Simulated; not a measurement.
# The series with 83 electrons, Bi to Md¹⁸⁺

What does a rising nuclear charge do to the levels of a fixed set of electrons? The series is run ion by ion, each ion in its NIST ground configuration.

The numbers are computed with a radial shooting solver on a logarithmic mesh, Libxc functionals (scalar-relativistic Kohn-Sham, PBEsol, spin-polarised, spherical densities, point nucleus; open shells are filled with parallel spins first), except any that are marked as measured or tabulated.

## 1. The system

| Quantity | Value |
| --- | --- |
| electrons | 83 |
| ions | Bi, Rn³⁺, Ac⁶⁺, U⁹⁺, Am¹²⁺, Cf¹⁵⁺, Md¹⁸⁺ |
| configuration | NIST ground configuration of each |

## 2. Bi, [Hg] 6p3

The run's settings:

```text
Z 83
configuration [Hg] 6p3
relativity scalar-relativistic
functional pbe_sol,pbe_sol
spin polarised
nucleus point
c 137.035999084
```

## 3. Rn³⁺, [Hg] 6p3

Input: that of step 2 with these lines changed.

```diff
@@ -1,2 +1,2 @@
-Z 83
+Z 86
 configuration [Hg] 6p3
```

## 4. Ac⁶⁺, [Hg] 6p3

Input: that of step 3 with these lines changed.

```diff
@@ -1,2 +1,2 @@
-Z 86
+Z 89
 configuration [Hg] 6p3
```

## 5. U⁹⁺, [Hg] 6p3

Input: that of step 4 with these lines changed.

```diff
@@ -1,2 +1,2 @@
-Z 89
+Z 92
 configuration [Hg] 6p3
```

## 6. Am¹²⁺, [Hg] 5f1 6p2

The run's settings:

```text
Z 95
configuration [Hg] 5f1 6p2
relativity scalar-relativistic
functional pbe_sol,pbe_sol
spin polarised
nucleus point
c 137.035999084
```

## 7. Cf¹⁵⁺, [Hg] 5f3

The run's settings:

```text
Z 98
configuration [Hg] 5f3
relativity scalar-relativistic
functional pbe_sol,pbe_sol
spin polarised
nucleus point
c 137.035999084
```

## 8. Md¹⁸⁺, [Hg] 5f3

Input: that of step 7 with these lines changed.

```diff
@@ -1,2 +1,2 @@
-Z 98
+Z 101
 configuration [Hg] 5f3
```

Before running it: what results should come out? Wanted: for each run, ion; E; ε(5p down); ε(5d up); ε(5d down); ε(6s up); ε(6s down); <r>(6s down).

As calculated:

```
  ion  E (hartree)  ε(5p down) (eV)  ε(5d up) (eV)  ε(5d down) (eV)  ε(6s up) (eV)  ε(6s down) (eV)  <r>(6s down) (bohr)
   Bi  -21525.1206          -95.517        -26.954          -26.648        -15.016          -13.455                2.151
 Rn³⁺  -23548.3381          -158.83        -77.490          -76.983        -51.966          -49.673                1.762
 Ac⁶⁺  -25689.8121          -238.25        -143.25          -142.59        -100.98          -98.168                1.516
  U⁹⁺  -27953.9402          -331.25        -221.75          -220.97        -160.33          -157.08                1.341
Am¹²⁺  -30346.0591          -431.51        -307.67          -306.21        -226.77          -223.40                1.216
Cf¹⁵⁺  -32873.9600          -536.07        -398.23          -395.47        -298.39          -295.68                1.120
Md¹⁸⁺  -35543.9339          -663.60        -508.77          -505.72        -385.61          -382.84                1.027
```

From Bi to Md¹⁸⁺ the 6s down level deepens by a factor 28.5 and shrinks by a factor 2.09. The order of these tabulated levels, which need not hold every outer shell, does not change along the series.

Cost: 7 timed runs behind this took 0.34 to 0.43 s of wall time each (median 0.37 s), on one thread (processor not recorded).
